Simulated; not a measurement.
# CsSnI3: substituted relatives

Aim: put other elements on the sites of CsSnI3 (Cs → Rb; Cs → Na, Sn → Pb), relax each crystal within the symmetry of the start, and see how size, gap and stability follow.

The COD cell was measured well above room temperature, so it is larger than a cold one.

Program: an electronic-structure code. Level of theory: DFT PBEsol, scalar-relativistic, plane waves, PAW. These are calculated values, not measurements.

2 further runs of the same task are left out: 2 set aside as unsound or not needed. Runs told in other sessions of the task aren't counted.

**1. The structure to begin with**

The structure is cubic, space group Pm-3m (No. 221). Conventional cell: a = 6.134 Å, b = 6.134 Å, c = 6.134 Å, α = 90.00°, β = 90.00°, γ = 90.00°. Around Cs (site symmetry m-3m) lie 12 I at 4.34 Å. Sn (site symmetry m-3m) has 6 I at 3.07 Å in its first shell of neighbours. I (site symmetry 4/mmm) is surrounded by 2 Sn at 3.07 Å and 4 Cs at 4.34 Å.

Coordinates:

```cif
data_structure
_symmetry_space_group_name_H-M 'P 1'
_symmetry_Int_Tables_number 1
_cell_length_a 6.1341
_cell_length_b 6.1341
_cell_length_c 6.1341
_cell_angle_alpha 90.000
_cell_angle_beta 90.000
_cell_angle_gamma 90.000
_cell_volume 230.81
loop_
_atom_site_label
_atom_site_type_symbol
_atom_site_fract_x
_atom_site_fract_y
_atom_site_fract_z
_atom_site_occupancy
Cs1 Cs 0.00000 0.00000 0.00000 1
Sn1 Sn 0.50000 0.50000 0.50000 1
I1 I 0.00000 0.50000 0.50000 1
I2 I 0.50000 0.00000 0.50000 1
I3 I 0.50000 0.50000 0.00000 1
```

This cell was relaxed beforehand with the same method: volume 46.16 Å³/atom, gap on the mesh 0.11 eV.

**2. Cs → Rb: the starting cell**

The start of RbSnI3: fractional positions of relaxed CsSnI3, cell scaled by 0.979, a guess from tabulated radii.

**3. Quick check of gap, pressure and forces (RbSnI3)**

input.yaml

```yaml
crystal:
  lattice:
    - [6.0064141383, 0.0, 0.0]
    - [0.0, 6.0064141383, 0.0]
    - [0.0, 0.0, 6.0064141383]
  atoms:
    - { symbol: Rb, position: [0.0, 0.0, 0.0] }
    - { symbol: Sn, position: [0.5, 0.5, 0.5] }
    - { symbol: I, position: [0.0, 0.5, 0.5] }
    - { symbol: I, position: [0.5, 0.0, 0.5] }
    - { symbol: I, position: [0.5, 0.5, 0.0] }
basis:
  ecutwfc: 420
kpoints:
  mp_grid: { grid: [4, 4, 4] }
hamiltonian:
  xc: pbesol
scf:
  occupations: { method: gaussian, width: 0.1 }
output:
  forces: true
  stress: true
  eigenvalues: true
```

On the command line:

```bash
> dft run input.yaml --threads 1 --pin off --max-ram 2560MiB --backend cpu --events-out ev --progress --plain --runs-dir out
```

The program printed (excerpt; [...] marks lines left out):

```text
[...]
SCF converged after 8 iterations
Free energy (F): -31467.804420 eV
[...]
E sigma→0 (E₀):  -31467.803214 eV
Entropy (-TS):   -0.002413 eV (-0.483 meV/atom)
Fermi energy:    6.050715 eV
[...]
--- Forces (eV/Å), atoms counted from 1 ---
  atom   1  Rb    -0.00000000     0.00000000    -0.00000000
  atom   2  Sn     0.00000000     0.00000000     0.00000000
  atom   3  I      0.00000000     0.00000000    -0.00000000
  atom   4  I      0.00000000    -0.00000000     0.00000000
  atom   5  I      0.00000000    -0.00000000     0.00000000
[...]
--- Stress (GPa, compression-positive) ---
        1.340037       0.000000       0.000000
        0.000000       1.340037       0.000000
        0.000000       0.000000       1.340037
  P = ⅓ Tr σ = 1.3400 GPa (13.400 kbar)
--- Band table (eV; the first three rows and the last of 10) ---
[...]
```

Run time: 8.8 s. Hardware: 1 thread of Arm Neoverse V1, shared host; peak memory 0.46 GiB.

Read-out: pressure 1.3 GPa, largest force 0.00 eV/Å, gap on this mesh none (metal). By this gap the next run takes a mesh of 6×6×6.

**4. The relaxation (RbSnI3)**

Edit input.yaml of step 3 so:

```diff
@@ -14,3 +14,3 @@
 kpoints:
-  mp_grid: { grid: [4, 4, 4] }
+  mp_grid: { grid: [6, 6, 6] }
 hamiltonian:
@@ -23 +23,6 @@
   eigenvalues: true
+relax:
+  adjacent_minimum: "off"
+  f_tol: 0.01
+  max_steps: 60
+  cell: { stress_tol: 0.1 }
```

On the command line:

```bash
> dft run input.yaml --threads 1 --pin off --max-ram 2560MiB --backend cpu --events-out ev --progress --plain --runs-dir out
```

The program printed:

```text
Warning: RAYON_NUM_THREADS=1 ignored (pool sized by the plan → 1); use --threads N
Engine: dft, aarch64-unknown-linux-gnu
Pseudopotentials: kind: paw
Pseudopotential: Rb, paw, valence charge 9, recommended cutoff 420 eV (normal), Rb.paw
Pseudopotential: Sn, paw, valence charge 14, recommended cutoff 420 eV (normal), Sn.paw
Pseudopotential: I, paw, valence charge 17, recommended cutoff 420 eV (normal), I.paw
Functional definition: PBEsol
  exchange = pbesol_x
  correlation = pbesol_c
Crystal: 5 atoms, lattice volume = 216.693 Å³
Basis set: ecut = 420 eV, 4169 PW (Γ), exchange–correlation on 90×90×90 points (8 copies of the dense FFT grid, shifted against one another)
Bands: 45, of which v1, the nominal top of the filled ones, is band 37 counted from 1 (36 counted from 0)
Symmetry: 48 space group operations
Space group: Pm-3m (ITA 221), of the structure as read, at distance tolerance 6.0e-5 Å
k-points: 20 of 216
Non-local potential: Rb, projectors of the file, l = 0: 3, l = 1: 2, l = 2: 2
Non-local potential: Sn, projectors of the file, l = 0: 2, l = 1: 2, l = 2: 2, l = 3: 2
Non-local potential: I, projectors of the file, l = 0: 2, l = 1: 2, l = 2: 2, l = 3: 2
PAW form: soft (Blöchl's): semilocal exchange-correlation on the pseudo side does not see the compensation charge
PAW frozen core: Rb, regenerated for the run's functional, and the local potential with it (the file was generated under x = pbe(κ = 0.804, μ = 0.2195149727645171), c = pbe(β = 0.06672455060314922))
PAW frozen core: Sn, regenerated for the run's functional, and the local potential with it (the file was generated under x = pbe(κ = 0.804, μ = 0.2195149727645171), c = pbe(β = 0.06672455060314922))
PAW frozen core: I, regenerated for the run's functional, and the local potential with it (the file was generated under x = pbe(κ = 0.804, μ = 0.2195149727645171), c = pbe(β = 0.06672455060314922))
PAW one-centre angular grid: Rb, 110 points (default); XC on 64 Gauss nodes
PAW one-centre angular grid: Sn, 590 points (default); XC on 64 Gauss nodes
PAW one-centre angular grid: I, 590 points (default); XC on 64 Gauss nodes
Initial density: superposition of atomic densities (neutral atoms: chi_scale 0, normalization atom), corrected by the library's trained network
Initial wavefunctions: pseudopotential atomic-orbital guess
Functional: x = pbesol(κ = 0.804, μ = 0.12345679012345678), c = pbesol(β = 0.046)
SCF iter   1: F=—  HF=-31467.896291 eV  |F-HF|=—  |Δ(HF+E_count)|=         —  Δρ=1.63e-3  dr2=4.36e-3  ethr=1.77e-3  ⟨swp⟩=10.6  Hψ=4388  notcnv=0  defer=1
preconditioner: auto → Resta (q_TF=auto, 2.281 Å⁻¹)  ε∞=2.9  [insulator: Δε(μ)=0.531 eV  Ē_g=10.488 eV  σ=0.100 eV  W_gap=0.68  n_scr=32 (ndim 8)  ℏωp=14.3 eV  f_vac=0.160  D(μ)=0.16/eV (n_scr^D=0)  ε∞_Penn≈2.9]
SCF iter   2: F=—  HF=-31467.893834 eV  |F-HF|=—  |Δ(HF+E_count)|=   2.46e-3  Δρ=1.14e-3  dr2=2.03e-3  ethr=5.89e-6  ⟨swp⟩=2.0  Hψ=1800  notcnv=0  defer=1
SCF iter   3: F=—  HF=-31467.894914 eV  |F-HF|=—  |Δ(HF+E_count)|=   1.08e-3  Δρ=8.03e-4  dr2=9.63e-4  ethr=2.75e-6  ⟨swp⟩=2.0  Hψ=1603  notcnv=0  defer=1
SCF iter   4: F=—  HF=-31467.894267 eV  |F-HF|=—  |Δ(HF+E_count)|=   6.47e-4  Δρ=3.86e-4  dr2=2.29e-4  ethr=1.30e-6  ⟨swp⟩=2.0  Hψ=1507  notcnv=0  defer=1
SCF iter   5: F=—  HF=-31467.894105 eV  |F-HF|=—  |Δ(HF+E_count)|=   1.62e-4  Δρ=3.72e-5  dr2=4.02e-6  ethr=3.09e-7  ⟨swp⟩=2.0  Hψ=1603  notcnv=0  defer=1
SCF iter   6: F=—  HF=-31467.894075 eV  |F-HF|=—  |Δ(HF+E_count)|=   3.04e-5  Δρ=1.21e-5  dr2=4.13e-7  ethr=5.43e-9  ⟨swp⟩=2.0  Hψ=1184  notcnv=0  defer=1
SCF iter   7: F=-31467.894074 eV  HF=-31467.894074 eV  |F-HF|=2.91e-11  |Δ(HF+E_count)|=   8.79e-8  Δρ=3.57e-6  dr2=2.66e-8  ethr=1.35e-10  ⟨swp⟩=12.3  Hψ=4589  notcnv=0
SCF 1 converged in 7 iterations: F = -31467.894074 eV  dr2 = 2.66e-8
relax step   1: F+E_penalty+E_count = -31467.89407448 eV  Δ(F+E_penalty+E_count) = +0.000e0 eV  max|allowed force component| = 3.613e-29 eV/Å  Δτ_max = 0.0000 Å  P = +1.170 GPa  Ω = 216.693 Å³  (7 SCF iters, dr2 threshold 1.00e-7 eV, accepted)
Crystal: 5 atoms, lattice volume = 223.693 Å³
Basis set: ecut = 420 eV, 4385 PW (Γ), exchange–correlation on 90×90×90 points (8 copies of the dense FFT grid, shifted against one another)
Initial density: handed on by an earlier stage of this run
Initial wavefunctions: those handed on with the density
iter 1 solved again at ethr=7.47e-6 eV; its pass at ethr=3.10e-3 eV (dr2=5.53e-3 eV) is discarded
SCF iter   1: F=—  HF=-31467.931280 eV  |F-HF|=—  |Δ(HF+E_count)|=         —  Δρ=8.89e-4  dr2=5.50e-3  ethr=7.47e-6  ⟨swp⟩=2.7  Hψ=4822  notcnv=0
preconditioner: auto → Resta (q_TF=auto, 2.269 Å⁻¹)  ε∞=2.8  [insulator: Δε(μ)=0.648 eV  Ē_g=10.408 eV  σ=0.100 eV  W_gap=0.73  n_scr=32 (ndim 8)  ℏωp=14.0 eV  f_vac=0.166  D(μ)=0.18/eV (n_scr^D=0)  ε∞_Penn≈2.8]
SCF iter   2: F=—  HF=-31467.929436 eV  |F-HF|=—  |Δ(HF+E_count)|=   1.84e-3  Δρ=3.85e-4  dr2=1.09e-3  ethr=7.43e-6  ⟨swp⟩=2.0  Hψ=1082  notcnv=0
SCF iter   3: F=—  HF=-31467.929002 eV  |F-HF|=—  |Δ(HF+E_count)|=   4.34e-4  Δρ=1.38e-4  dr2=9.79e-5  ethr=1.48e-6  ⟨swp⟩=2.1  Hψ=1219  notcnv=0
SCF iter   4: F=—  HF=-31467.928939 eV  |F-HF|=—  |Δ(HF+E_count)|=   6.28e-5  Δρ=3.78e-5  dr2=6.66e-6  ethr=1.32e-7  ⟨swp⟩=2.0  Hψ=1238  notcnv=0
SCF iter   5: F=-31467.928939 eV  HF=-31467.928939 eV  |F-HF|=2.42e-7  |Δ(HF+E_count)|=   1.43e-7  Δρ=9.75e-6  dr2=2.05e-7  ethr=6.76e-10  ⟨swp⟩=8.0  Hψ=5081  notcnv=0
SCF 2 converged in 5 iterations: F = -31467.928939 eV  dr2 = 2.05e-7
relax step   2: F+E_penalty+E_count = -31467.92893915 eV  Δ(F+E_penalty+E_count) = -3.486e-2 eV  max|allowed force component| = 6.586e-29 eV/Å  Δτ_max = 0.0000 Å  P = +0.484 GPa  Ω = 223.693 Å³  energy of the carried Pulay correction = -7.837e-4 eV  (5 SCF iters, dr2 threshold 5.00e-7 eV, accepted)
Crystal: 5 atoms, lattice volume = 228.900 Å³
Basis set: ecut = 420 eV, 4457 PW (Γ), exchange–correlation on 90×90×90 points (8 copies of the dense FFT grid, shifted against one another)
iter 1 solved again at ethr=4.20e-6 eV; its pass at ethr=3.10e-3 eV (dr2=3.11e-3 eV) is discarded
SCF iter   1: F=—  HF=-31467.938264 eV  |F-HF|=—  |Δ(HF+E_count)|=         —  Δρ=6.55e-4  dr2=3.09e-3  ethr=4.20e-6  ⟨swp⟩=2.7  Hψ=4779  notcnv=0
preconditioner: auto → none  [metal: Δε(μ)=0.080 eV  Ē_g=10.343 eV  σ=0.100 eV  W_gap=0.39  n_scr=32 (ndim 8)  ℏωp=13.9 eV  f_vac=0.175  D(μ)=0.15/eV (n_scr^D=0)]
SCF iter   2: F=—  HF=-31467.937055 eV  |F-HF|=—  |Δ(HF+E_count)|=   1.21e-3  Δρ=2.21e-4  dr2=1.89e-4  ethr=4.18e-6  ⟨swp⟩=2.5  Hψ=1331  notcnv=0
preconditioner: auto → Resta (q_TF=auto, 2.260 Å⁻¹)  ε∞=2.8  [insulator: Δε(μ)=0.633 eV  Ē_g=10.335 eV  σ=0.100 eV  W_gap=0.52  n_scr=32 (ndim 8)  ℏωp=13.9 eV  f_vac=0.176  D(μ)=0.16/eV (n_scr^D=0)  ε∞_Penn≈2.8]
SCF iter   3: F=—  HF=-31467.936964 eV  |F-HF|=—  |Δ(HF+E_count)|=   9.11e-5  Δρ=1.11e-4  dr2=6.27e-5  ethr=2.56e-7  ⟨swp⟩=2.2  Hψ=1642  notcnv=0
SCF iter   4: F=—  HF=-31467.936948 eV  |F-HF|=—  |Δ(HF+E_count)|=   1.64e-5  Δρ=3.69e-5  dr2=6.20e-6  ethr=8.47e-8  ⟨swp⟩=2.0  Hψ=1103  notcnv=0
SCF iter   5: F=-31467.936947 eV  HF=-31467.936947 eV  |F-HF|=1.82e-7  |Δ(HF+E_count)|=   1.02e-6  Δρ=7.72e-6  dr2=1.39e-7  ethr=6.76e-10  ⟨swp⟩=7.8  Hψ=4936  notcnv=0
SCF 3 converged in 5 iterations: F = -31467.936947 eV  dr2 = 1.39e-7
relax step   3: F+E_penalty+E_count = -31467.93694722 eV  Δ(F+E_penalty+E_count) = -8.008e-3 eV  max|allowed force component| = 1.212e-29 eV/Å  Δτ_max = 0.0000 Å  P = +0.054 GPa  Ω = 228.900 Å³  energy of the carried Pulay correction = -1.351e-3 eV  (5 SCF iters, dr2 threshold 5.00e-7 eV, accepted)
Initial wavefunctions: pseudopotential atomic-orbital guess (no wavefunctions were taken with the density)
iter 1 solved again at ethr=5.91e-7 eV; its pass at ethr=3.10e-3 eV (dr2=4.38e-4 eV) is discarded
SCF iter   1: F=—  HF=-31467.906156 eV  |F-HF|=—  |Δ(HF+E_count)|=         —  Δρ=6.68e-4  dr2=7.69e-5  ethr=5.91e-7  ⟨swp⟩=3.1  Hψ=6688  notcnv=0
preconditioner: auto → Resta (q_TF=auto, 2.260 Å⁻¹)  ε∞=2.8  [insulator: Δε(μ)=0.632 eV  Ē_g=10.351 eV  σ=0.100 eV  W_gap=0.51  n_scr=32 (ndim 8)  ℏωp=13.9 eV  f_vac=0.175  D(μ)=0.16/eV (n_scr^D=0)  ε∞_Penn≈2.8]
SCF iter   2: F=—  HF=-31467.929874 eV  |F-HF|=—  |Δ(HF+E_count)|=   2.37e-2  Δρ=3.34e-4  dr2=7.46e-6  ethr=1.04e-7  ⟨swp⟩=2.5  Hψ=1385  notcnv=0
SCF iter   3: F=—  HF=-31467.936490 eV  |F-HF|=—  |Δ(HF+E_count)|=   6.62e-3  Δρ=1.58e-4  dr2=5.47e-6  ethr=1.01e-8  ⟨swp⟩=2.8  Hψ=1388  notcnv=0
SCF iter   4: F=—  HF=-31467.938153 eV  |F-HF|=—  |Δ(HF+E_count)|=   1.66e-3  Δρ=2.41e-5  dr2=8.50e-7  ethr=7.39e-9  ⟨swp⟩=2.0  Hψ=1340  notcnv=0
SCF iter   5: F=—  HF=-31467.938185 eV  |F-HF|=—  |Δ(HF+E_count)|=   3.22e-5  Δρ=3.27e-6  dr2=7.28e-8  ethr=1.15e-9  ⟨swp⟩=2.0  Hψ=1220  notcnv=0
SCF iter   6: F=—  HF=-31467.938185 eV  |F-HF|=—  |Δ(HF+E_count)|=   7.76e-8  Δρ=1.20e-6  dr2=1.27e-8  ethr=9.84e-11  ⟨swp⟩=3.0  Hψ=1628  notcnv=0
SCF iter   7: F=—  HF=-31467.938185 eV  |F-HF|=—  |Δ(HF+E_count)|=   7.68e-9  Δρ=2.47e-7  dr2=4.83e-10  ethr=1.71e-11  ⟨swp⟩=2.0  Hψ=1220  notcnv=0
SCF iter   8: F=-31467.938185 eV  HF=-31467.938185 eV  |F-HF|=2.55e-11  |Δ(HF+E_count)|=  1.02e-10  Δρ=6.33e-8  dr2=1.27e-11  ethr=1.00e-12  ⟨swp⟩=7.4  Hψ=3960  notcnv=0
SCF 4 converged in 8 iterations: F = -31467.938185 eV  dr2 = 1.27e-11
relax step   4: F+E_penalty+E_count = -31467.93818535 eV  Δ(F+E_penalty+E_count) = -1.238e-3 eV  max|allowed force component| = 2.423e-29 eV/Å  Δτ_max = 0.0000 Å  P = +0.051 GPa  Ω = 228.900 Å³  stress off target by 5.08e-2 GPa  SCF on the basis re-selected at this cell (its energy is not comparable with the rows above)  (8 SCF iters)
basis re-selected at this cell: Δ(F+E_penalty+E_count) = -1.238e-3 eV, ΔP = -0.003 GPa vs the last step (what re-selecting the basis moved, of the pressure what is left beyond the Pulay correction that the steps carried, after the strain that the cell walked since its last selection, with what the two solves' SCF thresholds leave and, on support functions, any second-order correction that the steps lacked; it is no measure of the basis error at this ecutwfc). This SCF's stress stands 5.08e-2 GPa from its target on what of the cell is left free (relax.cell.stress_tol is 1.00e-1 GPa) and its largest allowed force component is 2.42e-29 eV/Å (relax.f_tol is 1.00e-2 eV/Å): within both
SCF converged after 8 iterations
Free energy (F): -31467.938185 eV
Harris-Foulkes:  -31467.938185 eV  (|F-HF|=2.55e-11)
Internal energy: -31467.937402 eV  (E = F + TS)
E sigma→0 (E₀):  -31467.937794 eV
Entropy (-TS):   -0.000783 eV (-0.157 meV/atom)
Fermi energy:    5.425680 eV
--- Per-component energies (eV) ---
  E_band       = -1461.612136
  E_kinetic    = 945.244863
  E_local      = -9019.203342  (includes V_loc(G=0)·N_el)
  E_nonlocal   = -123.096030
  E_hartree    = 4495.581058
  E_xc         = -890.252735
  E_vxc        = -618.222236  (∫ρ·V_xc dr)
  E_paw        = -20840.133369  (= ΣΔE_a)
  E_vpaw       = -1637.497221  (= ΣTr[D̂ρ^β])
  E_aug_tail   = 0.000049  (compensation charges beyond the density's cutoff)
  E_ewald      = -6037.722834
  E_core_change = 1.644937  (= ΣΔE_core)
  E_smearing   = -0.000783  (= −TS)
  E_closure    = 0.000000  (closes the sum)
  Σ components = -31467.938185   (vs F -31467.938185, Δ=0.00e0)
--- Forces (eV/Å), atoms counted from 1 ---
  atom   1  Rb     0.00000000    -0.00000000    -0.00000000
  atom   2  Sn     0.00000000     0.00000000    -0.00000000
  atom   3  I      0.00000000     0.00000000    -0.00000000
  atom   4  I     -0.00000000     0.00000000     0.00000000
  atom   5  I     -0.00000000    -0.00000000    -0.00000000
  max |Σ_I F_I| component: 1.56e-29 eV/Å
--- Stress (GPa, compression-positive) ---
        0.050799      -0.000000       0.000000
       -0.000000       0.050799      -0.000000
        0.000000      -0.000000       0.050799
  P = ⅓ Tr σ = 0.0508 GPa (0.508 kbar)
--- Band table (eV; the first three rows and the last of 20) ---
  k-point 0: bands = ["-40.0429", "-40.0426", "-40.0426", "-40.0026", "-40.0026", "-40.0026", "-40.0019", "-40.0019", "-40.0019", "-39.8949", "-39.8949", "-39.8949", "-39.8943", "-39.8943", "-39.8940", "-22.6157", "-16.7768", "-16.7768", "-16.7486", "-16.7486", "-16.7486", "-8.2917", "-7.4708", "-7.4708", "-6.6732", "-6.6732", "-6.6732", "-0.9883", "0.2443", "0.2443", "0.2443", "2.7980", "2.7980", "2.7980", "2.9313", "2.9313", "2.9313", "6.8929", "8.5287", "8.5287", "8.7383", "8.7383", "8.7383", "10.1355", "10.1355"]
  k-point 1: bands = ["-40.0429", "-40.0426", "-40.0426", "-40.0026", "-40.0025", "-40.0025", "-40.0019", "-40.0019", "-40.0019", "-39.8949", "-39.8949", "-39.8949", "-39.8943", "-39.8943", "-39.8940", "-22.6157", "-16.7768", "-16.7763", "-16.7487", "-16.7487", "-16.7486", "-8.2524", "-7.5229", "-7.4699", "-6.6728", "-6.6728", "-6.6676", "-1.3918", "0.2771", "0.2771", "0.8796", "2.7384", "2.7384", "2.7526", "2.8931", "2.8931", "2.9126", "7.1756", "8.6504", "8.7842", "8.8320", "8.9685", "8.9685", "9.0996", "10.1016"]
  k-point 2: bands = ["-40.0428", "-40.0426", "-40.0426", "-40.0026", "-40.0024", "-40.0024", "-40.0020", "-40.0020", "-40.0019", "-39.8949", "-39.8949", "-39.8949", "-39.8943", "-39.8942", "-39.8941", "-22.6156", "-16.7768", "-16.7753", "-16.7488", "-16.7488", "-16.7486", "-8.1515", "-7.6484", "-7.4681", "-6.6721", "-6.6721", "-6.6585", "-1.8313", "0.3479", "0.3479", "1.7277", "2.5784", "2.5784", "2.6662", "2.8594", "2.8594", "3.1554", "7.3037", "7.9021", "8.9135", "9.1032", "9.4108", "9.4884", "9.4884", "10.1357"]
  k-point 19: bands = ["-40.0426", "-40.0426", "-40.0426", "-40.0023", "-40.0023", "-40.0023", "-40.0022", "-40.0022", "-40.0022", "-39.8950", "-39.8949", "-39.8949", "-39.8942", "-39.8942", "-39.8942", "-22.6155", "-16.7739", "-16.7739", "-16.7491", "-16.7491", "-16.7491", "-7.7252", "-7.7252", "-7.7252", "-6.6789", "-6.6789", "-6.6789", "-3.5288", "1.6709", "1.6709", "1.6709", "2.6208", "2.6208", "3.4544", "3.4544", "3.4544", "5.4276", "5.4946", "5.4946", "5.4946", "7.5811", "9.5772", "9.5772", "9.5772", "11.0323"]
--- Relaxed structure (3 steps of the walk, 3 accepted, 1 SCFs on fresh bases) ---
  F+E_penalty+E_count = -31467.93818535 eV   max|allowed force component| = 2.423e-29 eV/Å   (the final SCF, on the basis selected at the relaxed cell)
  cell:  # Å, volume = 228.9000 Å³
    - [6.117142659288778, -1.0432120532097526e-33, -1.2839532962581574e-34]
    - [4.9753190230003596e-34, 6.117142659288778, 1.2839532962581572e-34]
    - [0.0, 1.2839532962581572e-34, 6.117142659288778]
  atoms:
    - { symbol: Rb, position: [4.342075110284289e-36, -3.47366008771801e-36, -3.356758065801139e-36] }
    - { symbol: Sn, position: [0.5, 0.5, 0.5] }
    - { symbol: I, position: [4.3420751093413756e-36, 0.5, 0.5] }
    - { symbol: I, position: [0.5, 1.1397947164783566e-36, 0.5] }
    - { symbol: I, position: [0.5, 0.5, 9.853170441565299e-37] }
```

Run time: 66 s. Hardware: 1 thread of Arm Neoverse V1, shared host; peak memory 0.53 GiB.

Relaxation path:

| step | energy from step 1 (eV/cell) | largest force component (eV/Å) | pressure (GPa) | volume (Å³) |
| --- | --- | --- | --- | --- |
| 1 | 0.0000 | 0.0000 | 1.17 | 216.69 |
| 2 | -0.0349 | 0.0000 | 0.48 | 223.69 |
| 3 | -0.0429 | 0.0000 | 0.05 | 228.90 |
| 4 | -0.0441 | 0.0000 | 0.05 | 228.90 |

Step 1 is the start. Step 4 repeats the geometry before it on a plane-wave basis chosen anew for that cell, so its energy need not be comparable with the rows above.

|  | before | after | change |
| --- | --- | --- | --- |
| a (Å) | 6.006 | 6.117 | +1.8 % |
| b (Å) | 6.006 | 6.117 | +1.8 % |
| c (Å) | 6.006 | 6.117 | +1.8 % |
| volume (Å³/atom) | 43.34 | 45.78 | +5.6 % |
| shortest distance (Å) | 3.003 | 3.059 | +1.8 % |
| space group (0.01 Å) | Pm-3m | Pm-3m | same |

The run keeps the 48 symmetry operations of the start, so it could not have lowered the symmetry.

**5. Cs → Na, Sn → Pb: the starting cell**

NaPbI3 starts from the relaxed positions of CsSnI3, with all lengths scaled by 0.938, a guess from tabulated radii.

**6. Quick check of gap, pressure and forces (NaPbI3)**

input.yaml

```yaml
crystal:
  lattice:
    - [5.7544223884, 0.0, 0.0]
    - [0.0, 5.7544223884, 0.0]
    - [0.0, 0.0, 5.7544223884]
  atoms:
    - { symbol: Na, position: [0.0, 0.0, 0.0] }
    - { symbol: Pb, position: [0.5, 0.5, 0.5] }
    - { symbol: I, position: [0.0, 0.5, 0.5] }
    - { symbol: I, position: [0.5, 0.0, 0.5] }
    - { symbol: I, position: [0.5, 0.5, 0.0] }
basis:
  ecutwfc: 420
kpoints:
  mp_grid: { grid: [4, 4, 4] }
hamiltonian:
  xc: pbesol
scf:
  occupations: { method: gaussian, width: 0.1 }
output:
  forces: true
  stress: true
  eigenvalues: true
```

On the command line:

```bash
> dft run input.yaml --threads 1 --pin off --max-ram 2560MiB --backend cpu --events-out ev --progress --plain --runs-dir out
```

The program printed (excerpt; [...] marks lines left out):

```text
Warning: RAYON_NUM_THREADS=1 ignored (pool sized by the plan → 1); use --threads N
[...]
[... 1 set-up line as earlier in the session ...]
Pseudopotential: Na, paw, valence charge 9, recommended cutoff 420 eV (normal), Na.paw
Pseudopotential: Pb, paw, valence charge 14, recommended cutoff 420 eV (normal), Pb.paw
[... 2 set-up lines as earlier in the session ...]
[...]
Crystal: 5 atoms, lattice volume = 190.548 Å³
[...]
  atom   2  Pb     0.00000000    -0.00000000     0.00000000
  atom   3  I      0.00000000     0.00000000     0.00000000
  atom   4  I      0.00000000    -0.00000000     0.00000000
  atom   5  I      0.00000000     0.00000000     0.00000000
[...]
--- Stress (GPa, compression-positive) ---
        7.046425       0.000000       0.000000
        0.000000       7.046425      -0.000000
        0.000000      -0.000000       7.046425
  P = ⅓ Tr σ = 7.0464 GPa (70.464 kbar)
--- Band table (eV; the first three rows and the last of 10) ---
[...]
```

Run time: 6.6 s. Hardware: 1 thread of Arm Neoverse V1, shared host; peak memory 0.42 GiB.

From the probe: pressure 7.0 GPa, largest force 0.00 eV/Å, gap on this mesh 0.05 eV. The gap decides the next run's mesh: 6×6×6 points and a smearing of 0.01 eV.

[end of part 1 of 3]
